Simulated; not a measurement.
**TiO2 under changes of volume**

One of the cells (10.435 Å³/atom); the others are scaled copies at fixed shape and fractional positions:

```
CELL_PARAMETERS angstrom
4.59984 0.00000 0.00000
0.00000 4.59984 0.00000
0.00000 0.00000 2.95921
ATOMIC_POSITIONS crystal
Ti 0.00000 0.00000 0.50000
Ti 0.50000 0.50000 0.00000
O 0.30432 0.30432 0.50000
O 0.19568 0.80432 0.00000
O 0.80432 0.19568 0.00000
O 0.69568 0.69568 0.50000
```

The cell is a database's computed one.

* Program: an electronic-structure code
* Functional: LDA
* Potentials or basis: JTH PAW LDA
* Cutoff: 1380 eV
* Density cutoff: 6900 eV
* k mesh: 6 × 6 × 9
* Occupations: fermi-dirac, width 0.05 eV
* Spin: no spin polarisation

```tsv
volume (Å³/atom)	energy over the lowest point (meV/atom)	pressure (GPa)	gap on the mesh (eV)	largest force (eV/Å)
9.809	5.87	7.5	1.92	0.188
10.018	0.00	1.6	1.87	0.077
10.227	1.45	-3.7	1.82	0.025
10.435	?	?	?	?
10.644	23.35	-12.8	1.72	0.210
10.853	42.52	-16.6	1.68	0.292
11.062	66.41	-20.0	1.63	0.369
```

Task: What does the run at 10.435 Å³/atom give?

Result: Energy over the lowest point 9.46 meV/atom; pressure -8.5 GPa; gap on the mesh 1.77 eV; largest force 0.121 eV/Å.

Worked out: A Birch-Murnaghan fit of order 3 (a polynomial in V^(-2/3)) to the other rows has its minimum at 10.08 Å³/atom with B0 = V·E''(V) = 263 GPa and B' = 4.4 at fixed shape and positions, which overstates the stiffness. It gives 9.45 meV/atom at 10.435 Å³/atom, against the run's 9.46, and -dE/dV = -8.5 GPa, against -8.5. 

Energies are extrapolated to zero smearing.

Caveats: odd divisions of the mesh miss points on the zone boundary, where band edges often lie, so the gap on the mesh can be too wide.

A mesh can miss the band edges.

Run times: 7 timed runs behind this (LDA single point; inputs of 6 atoms) needed 14 to 22 s of wall time each (median 18 s), on 2 threads of Arm Neoverse V1. Launch command: `dft run input.yaml --threads 2 --pin off --max-ram 5120MiB --backend cpu --events-out ev --progress --plain --runs-dir out`. The hosts were shared with other jobs. The program was a development build.
